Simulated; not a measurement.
# C9H22Sn: a spread of methods and bases

Aim: run C9H22Sn under a spread of inputs, and see what each costs and gives.

Method: the settings change from run to run; program: unnamed code, Gaussian basis.

## (1) The relaxed structure

The geometry comes from an earlier relaxation with PBE0-D4 in a triple-zeta def2 set; it is a stationary point, not always the lowest conformer. Sn takes a core potential in def2 sets; no spin-orbit term is included.

SMILES `C[CH](C)[SnH]([CH](C)C)[CH](C)C`, 32 atoms, charge 0, spin multiplicity 1.

Atoms are counted from 1 here; the program's logs count them from 0.

Bond lengths: C1–C2 1.522 Å, C1–H11 1.097 Å, C1–H12 1.095 Å, C1–H13 1.093 Å, C2–C3 1.523 Å, C2–Sn4 2.174 Å, C2–H14 1.096 Å, C3–H15 1.093 Å, C3–H16 1.094 Å, C3–H17 1.097 Å, Sn4–C5 2.170 Å, Sn4–C8 2.171 Å, Sn4–H18 1.727 Å, C5–C6 1.522 Å, C5–C7 1.522 Å, C5–H19 1.096 Å, C6–H20 1.093 Å, C6–H21 1.094 Å and more. Angles: C2–C1–H11 110.9°, C2–C1–H12 111.6°, C2–C1–H13 112.2°, H11–C1–H12 107.0°, H11–C1–H13 107.7°, H12–C1–H13 107.3°, C1–C2–C3 111.6°, C1–C2–Sn4 111.7°, C1–C2–H14 108.6°, C3–C2–Sn4 111.0°, C3–C2–H14 108.6°, Sn4–C2–H14 105.1°, C2–C3–H15 112.5°, C2–C3–H16 111.6°, C2–C3–H17 110.9°, H15–C3–H16 107.3°, H15–C3–H17 107.4°, H16–C3–H17 106.9° and more.

## (2) PBE/def2-TZVP

Options: unrestricted orbitals.

The input, in.yaml:

```yaml
crystal:
  periodic: [false, false, false]
  atoms:
    - {symbol: C, position_ang: [-2.914151, -0.239036, -1.066197]}
    - {symbol: C, position_ang: [-1.449248, -0.629568, -1.197648]}
    - {symbol: C, position_ang: [-1.218058, -2.078819, -0.791971]}
    - {symbol: Sn, position_ang: [-0.157200, 0.709558, -0.073524]}
    - {symbol: C, position_ang: [0.065594, 0.010661, 1.968990]}
    - {symbol: C, position_ang: [-1.267878, -0.004142, 2.701628]}
    - {symbol: C, position_ang: [1.103682, 0.838621, 2.711863]}
    - {symbol: C, position_ang: [1.793707, 0.843122, -1.016929]}
    - {symbol: C, position_ang: [2.517216, -0.495132, -0.973116]}
    - {symbol: C, position_ang: [1.683418, 1.374819, -2.437946]}
    - {symbol: H, position_ang: [-3.550860, -0.899711, -1.667854]}
    - {symbol: H, position_ang: [-3.260903, -0.317464, -0.031023]}
    - {symbol: H, position_ang: [-3.098354, 0.786999, -1.393666]}
    - {symbol: H, position_ang: [-1.147866, -0.506810, -2.244022]}
    - {symbol: H, position_ang: [-0.179950, -2.391443, -0.931950]}
    - {symbol: H, position_ang: [-1.469966, -2.247188, 0.259739]}
    - {symbol: H, position_ang: [-1.846828, -2.755778, -1.383403]}
    - {symbol: H, position_ang: [-0.871128, 2.281076, -0.034578]}
    - {symbol: H, position_ang: [0.431660, -1.018806, 1.883483]}
    - {symbol: H, position_ang: [-2.003666, -0.647497, 2.211871]}
    - {symbol: H, position_ang: [-1.700591, 0.999158, 2.765324]}
    - {symbol: H, position_ang: [-1.147455, -0.368642, 3.729545]}
    - {symbol: H, position_ang: [0.799527, 1.887531, 2.787270]}
    - {symbol: H, position_ang: [1.240635, 0.470393, 3.736296]}
    - {symbol: H, position_ang: [2.081300, 0.814794, 2.222708]}
    - {symbol: H, position_ang: [2.354118, 1.566259, -0.414050]}
    - {symbol: H, position_ang: [2.629850, -0.874832, 0.046235]}
    - {symbol: H, position_ang: [3.522226, -0.413447, -1.405203]}
    - {symbol: H, position_ang: [1.985137, -1.257544, -1.551104]}
    - {symbol: H, position_ang: [2.673587, 1.470709, -2.900635]}
    - {symbol: H, position_ang: [1.099272, 0.701898, -3.074161]}
    - {symbol: H, position_ang: [1.206872, 2.357959, -2.474875]}
basis:
  gaussian: {orbitals: def2-TZVP}
magnetization: {spin_polarized: true, initial_magnetization: 0}
hamiltonian: {xc: {name: PBE}}
output: {forces: true}
```

Launch:

```sh
$ dft run in.yaml --threads 11 --pin off --events-out ev --progress --plain --max-ram 166912MiB --backend cuda --devices 0, --max-vram 75GiB
```

What it wrote (excerpt; [...] marks lines left out):

```text
Functional definition: PBE
  name "PBE"
  cite "Perdew, Burke & Ernzerhof, Phys. Rev. Lett. 77, 3865 (1996) doi:10.1103/PhysRevLett.77.3865"
  parent pbe
[...]
2976 factors; their error is unknown
[...]
mean field -15512.80749918 eV, -570.0851606364 hartree, gradient 4.0e-5 eV, S^2 0.000000; 0 other end points of the search recorded, 0 dependent functions left out
[...]
reference -15512.80757352 eV, -570.0851633680 hartree; 49, 49 occupied and 412, 412 virtual orbitals, 2976 factors
Total energy: -15512.80757352 eV, -570.0851633680 hartree
Atom 0 at    -2.914151    -0.239036    -1.066197 Å, force     0.006901     0.029728    -0.011820 eV/Å
Atom 1 at    -1.449248    -0.629568    -1.197648 Å, force    -0.089007    -0.066742    -0.031003 eV/Å
Atom 2 at    -1.218058    -2.078819    -0.791971 Å, force     0.023208    -0.000324    -0.009721 eV/Å
Atom 3 at    -0.157200     0.709558    -0.073524 Å, force    -0.036660     0.104556    -0.009533 eV/Å
Atom 4 at     0.065594     0.010661     1.968990 Å, force    -0.003501     0.008389     0.119106 eV/Å
Atom 5 at    -1.267878    -0.004142     2.701628 Å, force    -0.008995    -0.008331    -0.012363 eV/Å
Atom 6 at     1.103682     0.838621     2.711863 Å, force     0.013493    -0.000301    -0.018253 eV/Å
Atom 7 at     1.793707     0.843122    -1.016929 Å, force     0.088554    -0.001942    -0.076269 eV/Å
[...]
Atom 16 at    -1.846828    -2.755778    -1.383403 Å, force    -0.141009    -0.162078    -0.129893 eV/Å
Atom 17 at    -0.871128     2.281076    -0.034578 Å, force    -0.082704     0.184259     0.007988 eV/Å
Atom 18 at     0.431660    -1.018806     1.883483 Å, force     0.080680    -0.224771    -0.026681 eV/Å
Atom 19 at    -2.003666    -0.647497     2.211871 Å, force    -0.173429    -0.139101    -0.087524 eV/Å
Atom 20 at    -1.700591     0.999158     2.765324 Å, force    -0.105610     0.215262     0.026064 eV/Å
Atom 21 at    -1.147455    -0.368642     3.729545 Å, force     0.018268    -0.082026     0.238034 eV/Å
Atom 22 at     0.799527     1.887531     2.787270 Å, force    -0.055017     0.232713     0.028492 eV/Å
Atom 23 at     1.240635     0.470393     3.736296 Å, force     0.037754    -0.077484     0.235710 eV/Å
Atom 24 at     2.081300     0.814794     2.222708 Å, force     0.222559     0.004094    -0.087327 eV/Å
Atom 25 at     2.354118     1.566259    -0.414050 Å, force     0.114172     0.162608     0.137673 eV/Å
Atom 26 at     2.629850    -0.874832     0.046235 Å, force     0.041528    -0.096939     0.213140 eV/Å
Atom 27 at     3.522226    -0.413447    -1.405203 Å, force     0.231209     0.008636    -0.097191 eV/Å
Atom 28 at     1.985137    -1.257544    -1.551104 Å, force    -0.098674    -0.176773    -0.125857 eV/Å
Atom 29 at     2.673587     1.470709    -2.900635 Å, force     0.221592     0.025533    -0.114531 eV/Å
Atom 30 at     1.099272     0.701898    -3.074161 Å, force    -0.120795    -0.136690    -0.153622 eV/Å
Atom 31 at     1.206872     2.357959    -2.474875 Å, force    -0.099233     0.218294    -0.025773 eV/Å
Dipole moment:     0.085101    -0.129050    -0.016069 e Å
```

It took 3.2 s on 1 × H100 with 11 threads of AMD EPYC 7R13, shared host.

Largest force 0.252 eV/Å, dipole 0.75 D, ⟨S²⟩ 0.000.

## (3) PBEsol/def2-mTZVPP

Edit in.yaml of step 2 so:

```diff
@@ -36,5 +36,3 @@
 basis:
-  gaussian: {orbitals: def2-TZVP}
-magnetization: {spin_polarized: true, initial_magnetization: 0}
-hamiltonian: {xc: {name: PBE}}
-output: {forces: true}
+  gaussian: {orbitals: def2-mTZVPP}
+hamiltonian: {xc: {name: PBEsol}}
```

The command is unchanged.

What it wrote:

```text
Functional definition: PBEsol
  name "PBEsol"
  cite "Perdew et al., Phys. Rev. Lett. 100, 136406 (2008) doi:10.1103/PhysRevLett.100.136406"
  cite "Perdew, Burke & Ernzerhof, Phys. Rev. Lett. 77, 3865 (1996) doi:10.1103/PhysRevLett.77.3865"
  parent pbesol
  exchange = pbesol_x
  correlation = pbesol_c
3309 factors; their error is unknown
mean field evaluation 1: about -15419.5122 eV, gradient 1.3e2 eV
mean field evaluation 2: about -15316.5106 eV, gradient 2.3e2 eV
mean field evaluation 4: about -15461.6504 eV, gradient 2.0e1 eV
mean field evaluation 8: about -15462.6370 eV, gradient 4.7e-1 eV
mean field evaluation 16: about -15462.5626 eV, gradient 6.1e-4 eV
mean field -15462.56264647 eV, -568.2386963565 hartree, gradient 7.8e-5 eV, S^2 0.000000; 0 other end points of the search recorded, 0 dependent functions left out
reference -15462.56271076 eV, -568.2386987192 hartree; 49, 49 occupied and 268, 268 virtual orbitals, 3309 factors
Total energy: -15462.56271076 eV, -568.2386987192 hartree
```

Run time: 1.7 s. Hardware: 1 × H100 with 11 threads of AMD EPYC 7R13, shared host.

## (4) wPBEh/def2-SVP

This run has atoms shaken by 0.15 Å, a point charge of -1.00 e beside it.

The input, in.yaml:

```yaml
crystal:
  periodic: [false, false, false]
  atoms:
    - {symbol: C, position_ang: [-2.689503, -0.249021, -1.124423]}
    - {symbol: C, position_ang: [-1.488959, -0.554845, -0.788593]}
    - {symbol: C, position_ang: [-0.913175, -2.077131, -0.661884]}
    - {symbol: Sn, position_ang: [-0.011144, 0.693842, -0.203215]}
    - {symbol: C, position_ang: [0.220528, -0.047100, 1.988815]}
    - {symbol: C, position_ang: [-1.246886, 0.180683, 2.764795]}
    - {symbol: C, position_ang: [1.202719, 0.851404, 2.783865]}
    - {symbol: C, position_ang: [2.010702, 0.774606, -0.870416]}
    - {symbol: C, position_ang: [2.500645, -0.293959, -0.863528]}
    - {symbol: C, position_ang: [1.725128, 1.352723, -2.442570]}
    - {symbol: H, position_ang: [-3.372962, -0.775407, -1.690070]}
    - {symbol: H, position_ang: [-3.529444, -0.102094, 0.121132]}
    - {symbol: H, position_ang: [-3.050825, 0.616646, -1.351923]}
    - {symbol: H, position_ang: [-1.208214, -0.518407, -2.365974]}
    - {symbol: H, position_ang: [0.231039, -2.428663, -0.835490]}
    - {symbol: H, position_ang: [-1.826450, -2.467382, -0.050344]}
    - {symbol: H, position_ang: [-1.823002, -2.832498, -1.208463]}
    - {symbol: H, position_ang: [-0.687726, 2.435785, -0.096258]}
    - {symbol: H, position_ang: [0.566402, -1.097913, 2.142369]}
    - {symbol: H, position_ang: [-2.069085, -0.375429, 2.224819]}
    - {symbol: H, position_ang: [-1.780353, 1.197503, 2.921773]}
    - {symbol: H, position_ang: [-0.954917, -0.292031, 3.836328]}
    - {symbol: H, position_ang: [0.623184, 2.159986, 2.941733]}
    - {symbol: H, position_ang: [1.137187, 0.234930, 3.795663]}
    - {symbol: H, position_ang: [2.112746, 0.808424, 2.276934]}
    - {symbol: H, position_ang: [2.228247, 1.752277, -0.506892]}
    - {symbol: H, position_ang: [2.701345, -0.742652, -0.060577]}
    - {symbol: H, position_ang: [3.704115, -0.413184, -1.173786]}
    - {symbol: H, position_ang: [1.875713, -1.151084, -1.390523]}
    - {symbol: H, position_ang: [2.696096, 1.385280, -2.830070]}
    - {symbol: H, position_ang: [1.458212, 0.929123, -3.111278]}
    - {symbol: H, position_ang: [1.180521, 2.355499, -2.159987]}
basis:
  gaussian: {orbitals: def2-SVP, point_charges: [{charge: -1.00, position_ang: [7.323, 0.225, -0.916]}]}
hamiltonian: {xc: {name: wPBEh}}
output: {forces: true}
```

Launch:

```sh
$ dft run in.yaml --threads 11 --pin off --events-out ev --progress --plain --max-ram 166912MiB --backend cpu
```

What it wrote (excerpt; [...] marks lines left out):

```text
Functional definition: wPBEh
  name "wPBEh"
  cite "Heyd, Scuseria & Ernzerhof, J. Chem. Phys. 118, 8207 (2003) doi:10.1063/1.1564060"
  cite "Krukau, Vydrov, Izmaylov & Scuseria, J. Chem. Phys. 125, 224106 (2006) doi:10.1063/1.2404663"
  cite "Heyd & Scuseria, J. Chem. Phys. 120, 7274 (2004) doi:10.1063/1.1668634"
  cite "Ernzerhof & Perdew, J. Chem. Phys. 109, 3313 (1998) doi:10.1063/1.476928"
  cite "Perdew, Burke & Ernzerhof, Phys. Rev. Lett. 77, 3865 (1996) doi:10.1103/PhysRevLett.77.3865"
  parent pbe
[...]
2798 factors; integrals over basis functions are off by at most 1.5e-3 eV
214 factors; integrals over basis functions are off by at most 2.3e-7 eV
[...]
mean field -15486.40646724 eV, -569.1149406076 hartree, gradient 2.6e-5 eV, S^2 0.000000; 0 other end points of the search recorded, 0 dependent functions left out
[...]
Atom 22 at     0.623184     2.159986     2.941733 Å, force     2.264868    -4.176032    -0.469490 eV/Å
Atom 23 at     1.137187     0.234930     3.795663 Å, force     0.988059     2.038040    -1.229223 eV/Å
Atom 24 at     2.112746     0.808424     2.276934 Å, force     2.393505     0.563270    -0.365681 eV/Å
Atom 25 at     2.228247     1.752277    -0.506892 Å, force     1.547276     0.347784     1.321912 eV/Å
Atom 26 at     2.701345    -0.742652    -0.060577 Å, force     1.167853    -3.741249     8.095907 eV/Å
Atom 27 at     3.704115    -0.413184    -1.173786 Å, force    -2.408331     0.497050    -0.471183 eV/Å
Atom 28 at     1.875713    -1.151084    -1.390523 Å, force     1.441397     1.365411     0.241233 eV/Å
Atom 29 at     2.696096     1.385280    -2.830070 Å, force     2.706441     1.644002    -0.179920 eV/Å
Atom 30 at     1.458212     0.929123    -3.111278 Å, force    -8.704581   -11.172702   -15.032533 eV/Å
Atom 31 at     1.180521     2.355499    -2.159987 Å, force     1.270505    -1.481056    -1.646732 eV/Å
Dipole moment:     0.666606    -0.319154    -0.464715 e Å
```

Run time: 4.9 s. Hardware: 11 threads of AMD EPYC 7R13, shared host.

Largest force 24.554 eV/Å, dipole 4.19 D.

## (5) B97M-V/def2-mTZVP

The input, in.yaml:

```yaml
crystal:
  periodic: [false, false, false]
  atoms:
    - {symbol: C, position_ang: [-2.914151, -0.239036, -1.066197]}
    - {symbol: C, position_ang: [-1.449248, -0.629568, -1.197648]}
    - {symbol: C, position_ang: [-1.218058, -2.078819, -0.791971]}
    - {symbol: Sn, position_ang: [-0.157200, 0.709558, -0.073524]}
    - {symbol: C, position_ang: [0.065594, 0.010661, 1.968990]}
    - {symbol: C, position_ang: [-1.267878, -0.004142, 2.701628]}
    - {symbol: C, position_ang: [1.103682, 0.838621, 2.711863]}
    - {symbol: C, position_ang: [1.793707, 0.843122, -1.016929]}
    - {symbol: C, position_ang: [2.517216, -0.495132, -0.973116]}
    - {symbol: C, position_ang: [1.683418, 1.374819, -2.437946]}
    - {symbol: H, position_ang: [-3.550860, -0.899711, -1.667854]}
    - {symbol: H, position_ang: [-3.260903, -0.317464, -0.031023]}
    - {symbol: H, position_ang: [-3.098354, 0.786999, -1.393666]}
    - {symbol: H, position_ang: [-1.147866, -0.506810, -2.244022]}
    - {symbol: H, position_ang: [-0.179950, -2.391443, -0.931950]}
    - {symbol: H, position_ang: [-1.469966, -2.247188, 0.259739]}
    - {symbol: H, position_ang: [-1.846828, -2.755778, -1.383403]}
    - {symbol: H, position_ang: [-0.871128, 2.281076, -0.034578]}
    - {symbol: H, position_ang: [0.431660, -1.018806, 1.883483]}
    - {symbol: H, position_ang: [-2.003666, -0.647497, 2.211871]}
    - {symbol: H, position_ang: [-1.700591, 0.999158, 2.765324]}
    - {symbol: H, position_ang: [-1.147455, -0.368642, 3.729545]}
    - {symbol: H, position_ang: [0.799527, 1.887531, 2.787270]}
    - {symbol: H, position_ang: [1.240635, 0.470393, 3.736296]}
    - {symbol: H, position_ang: [2.081300, 0.814794, 2.222708]}
    - {symbol: H, position_ang: [2.354118, 1.566259, -0.414050]}
    - {symbol: H, position_ang: [2.629850, -0.874832, 0.046235]}
    - {symbol: H, position_ang: [3.522226, -0.413447, -1.405203]}
    - {symbol: H, position_ang: [1.985137, -1.257544, -1.551104]}
    - {symbol: H, position_ang: [2.673587, 1.470709, -2.900635]}
    - {symbol: H, position_ang: [1.099272, 0.701898, -3.074161]}
    - {symbol: H, position_ang: [1.206872, 2.357959, -2.474875]}
basis:
  gaussian: {orbitals: def2-mTZVP}
hamiltonian: {xc: {name: B97M-V}}
output: {forces: true}
```

Launch:

```sh
$ dft run in.yaml --threads 11 --pin off --events-out ev --progress --plain --max-ram 166912MiB --backend cuda --devices 0, --max-vram 75GiB
```

What it wrote (excerpt; [...] marks lines left out):

```text
Functional definition: B97M-V
  name "B97M-V"
  cite "Mardirossian & Head-Gordon, J. Chem. Phys. 142, 074111 (2015) doi:10.1063/1.4907719"
  cite "Becke, J. Chem. Phys. 107, 8554 (1997) doi:10.1063/1.475007"
  cite "Vydrov & Van Voorhis, J. Chem. Phys. 133, 244103 (2010) doi:10.1063/1.3521275"
  # Of w^i u^j: cxij and so on, Table III.
[...]
  gx(w, u) = cx00 + cx01*u + cx02*u^2 + (cx10 + cx11*u)*w
  gss(w, u) = css00 + css02*u^2 + css10*w + (css32*w^3 + css42*w^4)*u^2
  gos(w, u) = cos00 + cos01*u + cos03*u^3 + cos10*w + cos32*w^3*u^2
[...]
      + integral(e_c_pw_mod_opposite_spin*gos(b97_w_opposite, b97_u_opposite)) + vv10(b, c)
3001 factors; their error is unknown
[...]
mean field -15526.09321193 eV, -570.5734015743 hartree, gradient 2.6e-5 eV, S^2 0.000000; 0 other end points of the search recorded, 0 dependent functions left out
[...]
Atom 22 at     0.799527     1.887531     2.787270 Å, force     0.038482    -0.099276     0.005638 eV/Å
Atom 23 at     1.240635     0.470393     3.736296 Å, force     0.007153     0.057306    -0.083543 eV/Å
Atom 24 at     2.081300     0.814794     2.222708 Å, force    -0.079361     0.011403     0.058444 eV/Å
Atom 25 at     2.354118     1.566259    -0.414050 Å, force     0.043682    -0.037361    -0.065362 eV/Å
Atom 26 at     2.629850    -0.874832     0.046235 Å, force     0.000793     0.016897    -0.096326 eV/Å
Atom 27 at     3.522226    -0.413447    -1.405203 Å, force    -0.086015    -0.041574     0.040473 eV/Å
Atom 28 at     1.985137    -1.257544    -1.551104 Å, force     0.052954     0.055542     0.049428 eV/Å
Atom 29 at     2.673587     1.470709    -2.900635 Å, force    -0.101892    -0.002232     0.011727 eV/Å
Atom 30 at     1.099272     0.701898    -3.074161 Å, force     0.057552     0.062817     0.046234 eV/Å
Atom 31 at     1.206872     2.357959    -2.474875 Å, force     0.056754    -0.103425    -0.021628 eV/Å
Dipole moment:     0.091876    -0.130973    -0.020132 e Å
```

It took 3 s on 1 × H100 with 11 threads of AMD EPYC 7R13, shared host.

Largest force 0.293 eV/Å, dipole 0.77 D.

## (6) rPW86-PBE/ANO-RCC-VTZP

Options: D4 dispersion.

Edit in.yaml of step 5 so:

```diff
@@ -36,4 +36,4 @@
 basis:
-  gaussian: {orbitals: def2-mTZVP}
-hamiltonian: {xc: {name: B97M-V}}
+  gaussian: {orbitals: ANO-RCC-VTZP}
+hamiltonian: {xc: {name: rPW86-PBE}, dispersion: d4}
 output: {forces: true}
```

Same command.

What it wrote (excerpt; [...] marks lines left out):

```text
Functional definition: rPW86-PBE
  name "rPW86-PBE"
  cite "Murray, Lee & Langreth, J. Chem. Theory Comput. 5, 2754 (2009) doi:10.1021/ct900365q"
  cite "Perdew, Burke & Ernzerhof, Phys. Rev. Lett. 77, 3865 (1996) doi:10.1103/PhysRevLett.77.3865"
  parent pbe
[...]
3847 factors; their error is unknown
[...]
mean field -177835.95054370 eV, -6535.3506409442 hartree, gradient 2.6e-5 eV, S^2 0.000000; 0 other end points of the search recorded, 0 dependent functions left out
[...]
reference -177835.95081024 eV, -6535.3506507395 hartree; 63, 63 occupied and 583, 583 virtual orbitals, 3847 factors
Total energy: -177836.93596097 eV, -6535.3868543611 hartree
Relativity: scalar
Atom 0 at    -2.914151    -0.239036    -1.066197 Å, force    -0.225409     0.089653     0.007829 eV/Å
Atom 1 at    -1.449248    -0.629568    -1.197648 Å, force    -0.064054    -0.093486    -0.309999 eV/Å
[...]
Atom 22 at     0.799527     1.887531     2.787270 Å, force    -0.015564     0.091040     0.012491 eV/Å
Atom 23 at     1.240635     0.470393     3.736296 Å, force     0.023412    -0.025053     0.098614 eV/Å
Atom 24 at     2.081300     0.814794     2.222708 Å, force     0.088167     0.006651    -0.027971 eV/Å
Atom 25 at     2.354118     1.566259    -0.414050 Å, force     0.037358     0.051200     0.045683 eV/Å
Atom 26 at     2.629850    -0.874832     0.046235 Å, force     0.018452    -0.043269     0.077396 eV/Å
Atom 27 at     3.522226    -0.413447    -1.405203 Å, force     0.095813    -0.006765    -0.037758 eV/Å
Atom 28 at     1.985137    -1.257544    -1.551104 Å, force    -0.041578    -0.076584    -0.044259 eV/Å
Atom 29 at     2.673587     1.470709    -2.900635 Å, force     0.087385     0.013734    -0.057020 eV/Å
Atom 30 at     1.099272     0.701898    -3.074161 Å, force    -0.050397    -0.051548    -0.063100 eV/Å
Atom 31 at     1.206872     2.357959    -2.474875 Å, force    -0.036348     0.078952    -0.019488 eV/Å
Dipole moment:     0.085461    -0.128334    -0.016920 e Å
```

It took 12 s on 1 × H100 with 11 threads of AMD EPYC 7R13, shared host.

Largest force 0.335 eV/Å, dipole 0.75 D.

[end of part 1 of 2]
